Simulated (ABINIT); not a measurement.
Wanted: an ASE script for an ABINIT 10.8.3 (patched build) run.

```yaml
Task: single point
Functional: PBE
Potentials_or_basis: JTH PAW PBE v2.0
Cutoff: 599 eV
k_mesh: 6 × 6 × 7
Occupations: fermi-dirac, width 0.05 eV
Spin: no spin polarisation
Fine-grid_cutoff: 1197.3 eV
```

Crystal: RbBi.

```
Bi Rb
1.0
     4.68527    0.00000    0.00000
     0.00000    4.68527    0.00000
     0.00000    0.00000    3.85888
Bi Rb
1 1
Cartesian
  0.0000 0.0000 0.0000
  2.3426 2.3426 1.9294
```

The cell comes from a database or a generator and needn't be the stable form of this composition.

The input as run:

run.py

```python
import json, os
import numpy as np
from ase.units import GPa
from ase.calculators.abinit import Abinit, AbinitProfile
from ase import Atoms

atoms = Atoms(['Bi', 'Rb'],
              cell=[[4.685266, 0.0, 0.0], [0.0, 4.685266, 0.0], [0.0, 0.0, 3.858881]],
              scaled_positions=[[0.0, 0.0, 0.0], [0.5, 0.5, 0.5]],
              pbc=True)

profile = AbinitProfile(command='abinit', pp_paths=[os.path.abspath('pseudos')])
params = dict(
    pps='pawxml', xc='PBE',
    ecut=598.6505,
    pawecutdg=1197.301,
    pawxcdev=0,
    kptopt=1,
    ngkpt=[6, 6, 7],
    nshiftk=1,
    shiftk=[0.0, 0.0, 0.0],
    ixc=11,
    nband=16,
    occopt=3,
    tsmear=0.05,
    nstep=100,
    tolvrs=1e-09,
    prtwf=0,
    prtden=0,
)

atoms.calc = Abinit(profile=profile, directory='run', **params)
energy = atoms.get_potential_energy()
forces = atoms.get_forces()
stress = atoms.get_stress()
print(f'energy {energy:.6f} eV')
print('forces (eV/A)')
print(np.round(forces, 5))
print('stress (GPa, Voigt, tension positive)', np.round(stress / GPa, 4))
json.dump(dict(energy=energy, forces=forces.tolist(), stress=stress.tolist(), cell=atoms.cell.tolist(), frac=atoms.get_scaled_positions(wrap=False).tolist()), open('results.json', 'w'))
```

Potentials or basis: JTH PAW PBE v2.0.

The run is started by

```sh
$ python run.py
```

Results of the run:

```
Pressure                                              : -0.3 GPa
Band gap on the k mesh                                : none (metal or under the smearing width)
Valence electrons inside the program's atomic spheres : Bi 12.13; Rb 6.90
```

Caveat: spin-orbit coupling is left out, which moves the levels of the heavy elements.

It took 77 s on 1 thread of Arm Neoverse V1, on a shared host, peak memory 0.17 GiB.
